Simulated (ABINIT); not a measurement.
# ZrB (Fm-3m) in ABINIT: further runs

The runs below take ZrB through phonons, optical spectrum, elastic constants, with PBE+D2, WC, PBEsol.

Program: ABINIT 10.8.3 (patched build). These are calculated values, not measurements. Logs are shortened: lines on timing, memory, paths and dates and some standing lists are left out, and cuts for length are marked. The log counts tension as positive stress, the text compression.

### Step 1. The crystal as given

Symmetry: Fm-3m, No. 225, cubic system. Conventional cell: a = 4.650 Å, b = 4.650 Å, c = 4.650 Å, α = 90.00°, β = 90.00°, γ = 90.00°. Around Zr (site symmetry m-3m) lie 6 B at 2.33 Å. B (site symmetry m-3m) has 6 Zr at 2.33 Å as nearest neighbours.

### Step 2. Phonons, PBE+D2 (cell relaxed at zero pressure by an earlier run)

File run.abi:

```
# Datasets
ndtset 2

# Pseudopotentials
pp_dirpath "./"
pseudos "Zr.GGA_PBE-JTH.xml, B.GGA_PBE-JTH.xml"

# Structure
acell 3*1.0 Angstrom
rprim
     0.0000000000     2.4304258100     2.4304258100
     2.4304258100     0.0000000000     2.4304258100
     2.4304258100     2.4304258100     0.0000000000
ntypat 2
znucl 40 5
natom 2
typat 1 2
chkprim 0
chksymtnons 0
tolsym 1.0e-6
xred
            0.0            0.0            0.0
            1/2            1/2            1/2

# Plane-wave basis
ecut 462.593566 eV
pawecutdg 34.0
pawxcdev 0
ecutsm 0.5

# k points
ngkpt 6 6 6
nshiftk 4
shiftk
     0.5000000000     0.5000000000     0.5000000000
     0.5000000000     0.0000000000     0.0000000000
     0.0000000000     0.5000000000     0.0000000000
     0.0000000000     0.0000000000     0.5000000000

# Exchange and correlation
ixc 11
vdw_xc 5

# Bands and occupations
nband 16
occopt 3
tsmear 0.05 eV

# SCF cycle
nstep 80

# Output
prteig 0
prtebands 0
prtwf 0
prtden 0
prtpot 0

# Dataset 1: ground state
kptopt1 1
tolvrs1 1.0e-11
prtwf1 1
tolwfr1 1.0e-14
nbdbuf1 4
nline1 6

# Dataset 2: response at q = 0 to atomic displacements
rfphon2 1
rfatpol2 1 2
rfdir2 1 1 1
getwfk2 1
kptopt2 2
nqpt2 1
qpt2 0.0 0.0 0.0
tolvrs2 1.0e-8
```

File mrgddb.in:

```
merged_DDB
ZrB
2
runo_DS1_DDB
runo_DS2_DDB
```

File anaddb.abi:

```
ddb_filepath "merged_DDB"
output_file "anaddb.abo"
outdata_prefix "ana"
asr 2
chneut 0
dipdip 0
dieflag 0
enunit 0
eivec 1
nph1l 1
qph1l 0.0 0.0 0.0 1.0
```

Potentials or basis: JTH PAW PBE v2.0.

The run is started by

```console
$ abinit run.abi > log 2>&1
$ mrgddb < mrgddb.in > mrgddb.log 2>&1
$ anaddb anaddb.abi > anaddb.log 2>&1
```

run.abo:

```text
.Version 10.8.3 of ABINIT
 DATASET    1 : space group Fm -3 m (#225); Bravais cF (face-center cubic)
================================================================================
 Values of the parameters that define the memory need for DATASET  1.
     intxc =       0    ionmov =       0      iscf =      17    lmnmax =      18
     lnmax =       6     mgfft =      27  mpssoang =       3    mqgrid =    3001
     natom =       2  nloc_mem =       2    nspden =       1   nspinor =       1
    nsppol =       1      nsym =      48    n1xccc =       1    ntypat =       2
    occopt =       3   xclevel =       2
       mpw =         658          nfft =       19683          nkpt =          28
 PAW method is used; the additional fine FFT grid is defined by:
   mgfftf=        36    nfftf =     46656
================================================================================
================================================================================

 DATASET    2 : space group Fm -3 m (#225); Bravais cF (face-center cubic)
================================================================================
 Values of the parameters that define the memory need for DATASET  2 (RF).
     intxc =       0      iscf =       7    lmnmax =      18     lnmax =       6
     mgfft =      27  mpssoang =       3    mqgrid =    3001     natom =       2
  nloc_mem =       2    nspden =       1   nspinor =       1    nsppol =       1
      nsym =      48    n1xccc =       1    ntypat =       2    occopt =       3
   xclevel =       2
      nfft =       19683          nkpt =         432
================================================================================
================================================================================

--------------------------------------------------------------------------------
------------- Echo of variables that govern the present computation ------------
--------------------------------------------------------------------------------
 -outvars: echo values of preprocessed input variables --------
            acell      1.8897261259E+00  1.8897261259E+00  1.8897261259E+00 Bohr
              amu      9.12240000E+01  1.08110000E+01
          chkprim           0
      chksymtnons           0
             ecut      1.70000000E+01 Hartree
           ecutsm      5.00000000E-01 Hartree
           getwfk1          0
           getwfk2          1
             iscf1         17
             iscf2          7
              ixc          11
           jdtset        1    2
                       outvar_i_n : Printing only first  50 k-points.
           kptopt1          1
           kptopt2          2
         kptrlatt        6   -6    6     -6    6    6     -6   -6    6
          kptrlen      5.51140698E+01
            natom           2
            nband1         16
            nband2         16
[... 374 lines left out ...]

--------------------------------------------------------------------------------

 dfpt_looppert : total number of electrons, from k and k+q
  fully or partially occupied states are    1.500000E+01 and    1.500000E+01.
 Initialisation of the first-order wave-functions :
  ireadwf=   0

--- !BeginCycle
iteration_state: {dtset: 2, }
solver: {iscf: 7, nstep: 80, nline: 4, wfoptalg: 10, }
tolerances: {tolvrs: 1.00E-08, }
...

     iter   2DEtotal(Ha)        deltaE(Ha) residm    vres2
-ETOT  1   18.570777148561     -6.000E+01 1.304E+00 5.272E+04
 ETOT  2   3.6446107608144     -1.493E+01 3.096E-02 2.713E+03
 ETOT  3   2.8321099422170     -8.125E-01 5.397E-03 1.124E+01
 ETOT  4   2.8296466837865     -2.463E-03 1.798E-05 8.777E-01
 ETOT  5   2.8294466932008     -2.000E-04 3.938E-06 2.859E-03
 ETOT  6   2.8294458637010     -8.295E-07 4.123E-08 3.861E-04
 ETOT  7   2.8294457350228     -1.287E-07 5.759E-10 9.115E-06
 ETOT  8   2.8294457324153     -2.608E-09 3.704E-11 1.359E-07
 ETOT  9   2.8294457324034     -1.189E-11 1.425E-12 3.096E-08
 ETOT 10   2.8294457323961     -7.290E-12 2.854E-14 7.832E-10

 At SCF step   10       vres2   =  7.83E-10 < tolvrs=  1.00E-08 =>converged.
================================================================================

 ----iterations are completed or convergence reached----

 Mean square residual over all n,k,spin=   11.734E-16; max=  28.543E-15

 2DEtotal=    0.2829445732E+01 Ha. Also 2DEtotal=    0.769931406863E+02 eV
    (2DErelax=   -7.5745191865E+01 Ha. 2DEnonrelax=    7.8574637598E+01 Ha)
    (  non-var. 2DEtotal :    2.8294476219E+00 Ha)

================================================================================

 ---- first-order wavefunction calculations are completed ----

 ==> Compute Derivative Database <==

  Dynamical matrix, in cartesian coordinates,
   if specified in the inputs, asr has been imposed
     j1       j2             matrix element
  dir pert dir pert     real part    imaginary part

   1    1   1    1         0.0670709700         0.0000000000
   1    1   1    2        -0.0670709700         0.0000000000

   2    1   2    1         0.0670709700         0.0000000000
   2    1   2    2        -0.0670709700         0.0000000000
[... 10 lines left out ...]
   3    2   3    1        -0.0670708236         0.0000000000
   3    2   3    2         0.0670708236         0.0000000000

  Phonon wavevector (reduced coordinates) :  0.00000  0.00000  0.00000
 Phonon energies in Hartree :
   0.000000E+00  0.000000E+00  0.000000E+00  1.951075E-03  1.951075E-03
   1.951075E-03
 Phonon frequencies in cm-1    :
   0.000000E+00  0.000000E+00  0.000000E+00  4.282114E+02  4.282114E+02
   4.282114E+02

== END DATASET(S) ==============================================================
================================================================================

 -outvars: echo values of variables after computation  --------
            acell      1.8897261259E+00  1.8897261259E+00  1.8897261259E+00 Bohr
           etotal1    -5.0435689362E+01
           etotal2     2.8294457324E+00
            fcart1    -0.0000000000E+00 -0.0000000000E+00 -0.0000000000E+00
                      -0.0000000000E+00 -0.0000000000E+00 -0.0000000000E+00
            fcart2     0.0000000000E+00  0.0000000000E+00  0.0000000000E+00
                       0.0000000000E+00  0.0000000000E+00  0.0000000000E+00
            rprim      0.0000000000E+00  2.4304258100E+00  2.4304258100E+00
                       2.4304258100E+00  0.0000000000E+00  2.4304258100E+00
                       2.4304258100E+00  2.4304258100E+00  0.0000000000E+00
           strten1     2.5934058672E-06  2.5934058672E-06  2.5934058672E-06
                       0.0000000000E+00  0.0000000000E+00  0.0000000000E+00
           strten2     0.0000000000E+00  0.0000000000E+00  0.0000000000E+00
                       0.0000000000E+00  0.0000000000E+00  0.0000000000E+00
           xangst      0.0000000000E+00  0.0000000000E+00  0.0000000000E+00
                       2.4304258100E+00  2.4304258100E+00  2.4304258100E+00
             xred      0.0000000000E+00  0.0000000000E+00  0.0000000000E+00
                       5.0000000000E-01  5.0000000000E-01  5.0000000000E-01
 Calculation completed.
```

anaddb.abo:

```text
.Version 10.8.3 of ANADDB
================================================================================

 -outvars_anaddb: echo values of input variables ----------------------
[... 89 lines left out ...]
 Symmetry characters of vibration mode #   4
       degenerate with vibration modes #   5 to    6
  3.0 -3.0 -1.0  1.0 -1.0  1.0 -1.0  1.0  1.0 -1.0 -1.0  1.0  1.0 -1.0 -1.0  1.0
 -0.0  0.0  0.0 -0.0 -0.0  0.0  0.0 -0.0  1.0 -1.0 -1.0  1.0 -1.0  1.0  1.0 -1.0
 -0.0  0.0 -0.0  0.0  0.0 -0.0  0.0 -0.0  1.0 -1.0  1.0 -1.0 -1.0  1.0 -1.0  1.0

================================================================================

 anaddb : the run completed successfully.
```

Wall time 2.2 min (1 thread of Arm Neoverse V1, shared host); peak memory 0.43 GiB.

Results:

- Free energy: -1372.4250 eV
- Pressure: -0.1 GPa
- Highest phonon frequency at Γ, LO-TO splitting left out: 428 cm⁻¹

Phonon frequencies in cm⁻¹ (negative: imaginary):
| q point | frequencies |
| --- | --- |
| (0.000, 0.000, 0.000) | 0 0 0 428 428 428 |

### Step 3. Optical spectrum, WC

File run.abi:

```
ndtset 3

pp_dirpath "./"
pseudos "Zr.upf, B.upf"

structure "poscar:POSCAR"
natom 2

ecut 49.4

ngkpt 6 6 6
nshiftk 4
shiftk
     0.5000000000     0.5000000000     0.5000000000
     0.5000000000     0.0000000000     0.0000000000
     0.0000000000     0.5000000000     0.0000000000
     0.0000000000     0.0000000000     0.5000000000
istwfk *1

ixc 23

occopt 3
tsmear 0.05 eV

nstep 80

iomode 3
prteig 0
prtebands 0

nband1 12
tolvrs1 1.0e-12
prtden1 1
prtwf1 0
kptopt1 1

iscf2 -3
getden2 1
nband2 20
nbdbuf2 4
tolwfr2 1.0e-12
nstep2 120
prtden2 0
kptopt2 1

optdriver3 8
wfk_task3 "wfk_optics_fullbz"
getwfk3 2
nband3 16
kptopt3 1
prtevk3 1
inclvkb3 2
```

File POSCAR:

```
ZrB
1.0
    0.0000000000      2.3250000000      2.3250000000
    2.3250000000      0.0000000000      2.3250000000
    2.3250000000      2.3250000000      0.0000000000
Zr B
1 1
Direct
    0.0000000000      0.0000000000      0.0000000000  Zr
    0.5000000000      0.5000000000      0.5000000000  B
```

File optic.abi:

```
&FILES
 ddkfile_1 = 'runo_DS3_1_EVK.nc',
 ddkfile_2 = 'runo_DS3_2_EVK.nc',
 ddkfile_3 = 'runo_DS3_3_EVK.nc',
 wfkfile = 'runo_DS3_WFK.nc'
/
&PARAMETERS
 broadening = 0.005512,
 domega = 0.002,
 maxomega = 0.8,
 scissor = 0.000000,
 tolerance = 0.002
/
&COMPUTATIONS
 num_lin_comp = 1,
 lin_comp = 11,
 num_nonlin_comp = 0
/
```

Potentials or basis: PseudoDojo NC SR PBEsol v0.4.1 standard.

The run is started by

```console
$ abinit run.abi > log 2>&1
$ optic optic.abi > optic.log 2>&1
```

run.abo:

```text
.Version 10.8.3 of ABINIT
 DATASET    1 : space group Fm -3 m (#225); Bravais cF (face-center cubic)
================================================================================
 Values of the parameters that define the memory need for DATASET  1.
     intxc =       0    ionmov =       0      iscf =       7    lmnmax =       6
     lnmax =       6     mgfft =      40  mpssoang =       3    mqgrid =    3001
     natom =       2  nloc_mem =       1    nspden =       1   nspinor =       1
    nsppol =       1      nsym =      48    n1xccc =    2501    ntypat =       2
    occopt =       3   xclevel =       2
       mpw =        2826          nfft =       64000          nkpt =          28
================================================================================
================================================================================
[... 13 lines left out ...]
 DATASET    3 : space group Fm -3 m (#225); Bravais cF (face-center cubic)
================================================================================
 Values of the parameters that define the memory need for DATASET  3.
     intxc =       0    ionmov =       0      iscf =       7    lmnmax =       6
     lnmax =       6     mgfft =      40  mpssoang =       3    mqgrid =    3001
     natom =       2  nloc_mem =       1    nspden =       1   nspinor =       1
    nsppol =       1      nsym =      48    n1xccc =    2501    ntypat =       2
    occopt =       3   xclevel =       2
       mpw =        2826          nfft =       64000          nkpt =          28
================================================================================
================================================================================

[... 390 lines left out ...]

 Computation of velocity matrix elements (DDK)

 Parameters extracted from the Abinit header:
    ecut:     49.4
    nkpt:    864
    mband:   20
    nsppol:  1
    nspinor: 1
    useylm:  0
    inclvkb: 2
    bmin: 1, bmax: 20
    Computing diagonal and off-diagonal matrix elements
    Between band index bmin: 1, bmax: 20

== END DATASET(S) ==============================================================
================================================================================

 -outvars: echo values of variables after computation  --------
            acell      1.0000000000E+00  1.0000000000E+00  1.0000000000E+00 Bohr
           etotal1    -5.3601383887E+01
           etotal2    -5.3601383887E+01
           etotal3     0.0000000000E+00
            fcart1    -0.0000000000E+00 -0.0000000000E+00 -0.0000000000E+00
                      -0.0000000000E+00 -0.0000000000E+00 -0.0000000000E+00
            fcart3     0.0000000000E+00  0.0000000000E+00  0.0000000000E+00
                       0.0000000000E+00  0.0000000000E+00  0.0000000000E+00
            rprim      0.0000000000E+00  4.3936132427E+00  4.3936132427E+00
                       4.3936132427E+00  0.0000000000E+00  4.3936132427E+00
                       4.3936132427E+00  4.3936132427E+00  0.0000000000E+00
           strten1    -1.0391660454E-03 -1.0391660454E-03 -1.0391660454E-03
                       0.0000000000E+00  0.0000000000E+00  0.0000000000E+00
           strten3     0.0000000000E+00  0.0000000000E+00  0.0000000000E+00
                       0.0000000000E+00  0.0000000000E+00  0.0000000000E+00
           xangst      0.0000000000E+00  0.0000000000E+00  0.0000000000E+00
                       2.3250000000E+00  2.3250000000E+00  2.3250000000E+00
             xred      0.0000000000E+00  0.0000000000E+00  0.0000000000E+00
                       5.0000000000E-01  5.0000000000E-01  5.0000000000E-01
 Calculation completed.
```

Run time: 62 s. Hardware: 1 thread of Intel Xeon 6975P-C (Granite Rapids), shared host; peak memory 0.87 GiB.

Results:

- Free energy: -1458.5680 eV
- Pressure: 30.6 GPa

Dielectric function (mean over the directions given):
| energy (eV) | real part | imaginary part |
| --- | --- | --- |
| 0.33 | 45.76 | 40.54 |
| 0.76 | 5.85 | 16.74 |
| 1.31 | 11.20 | 14.54 |
| 1.74 | 7.38 | 11.47 |
| 2.29 | 10.23 | 12.28 |
| 2.83 | 6.01 | 7.58 |
| 3.27 | 5.64 | 9.02 |
| 3.81 | 3.47 | 8.92 |
| 4.25 | 6.16 | 6.92 |
| 4.79 | 5.75 | 12.35 |
| 5.33 | 0.30 | 9.98 |
| 5.77 | 2.40 | 7.86 |
| 6.31 | -0.27 | 9.64 |
| 6.75 | -1.21 | 6.85 |
| 7.29 | 0.61 | 6.45 |
| 7.84 | -0.14 | 9.43 |
| 8.27 | -3.81 | 4.07 |
| 8.82 | -0.81 | 4.18 |
| 9.36 | -0.29 | 3.44 |
| 9.80 | -1.14 | 3.38 |
| 10.34 | -0.46 | 3.51 |
| 10.78 | 0.53 | 2.80 |
| 11.32 | -0.51 | 7.86 |
| 11.86 | -2.74 | 4.08 |
| 12.30 | -2.71 | 2.40 |
| 12.84 | -1.46 | 1.48 |
| 13.28 | -1.51 | 1.98 |
| 13.82 | -1.44 | 1.27 |
| 14.37 | -1.09 | 0.74 |
| 14.80 | -0.40 | 0.71 |
| 15.35 | -0.02 | 0.84 |
| 15.89 | -0.14 | 1.47 |
| 16.33 | -0.28 | 1.04 |
| 16.87 | -0.12 | 0.95 |
| 17.31 | -0.18 | 0.81 |
| 17.85 | 0.03 | 0.85 |
| 18.39 | 0.02 | 0.69 |
| 18.83 | -0.03 | 0.84 |
| 19.38 | 0.18 | 0.62 |
| 19.92 | 0.08 | 0.53 |

Caveat: the intraband (Drude) term is left out; the pressure on the cell as given is tens of GPa; spectra need much finer meshes, so this one isn't converged; independent-particle spectra lack excitons; the potentials were made for another functional, which shifts forces and pressure.

(Part 1 of 2 ends here.)
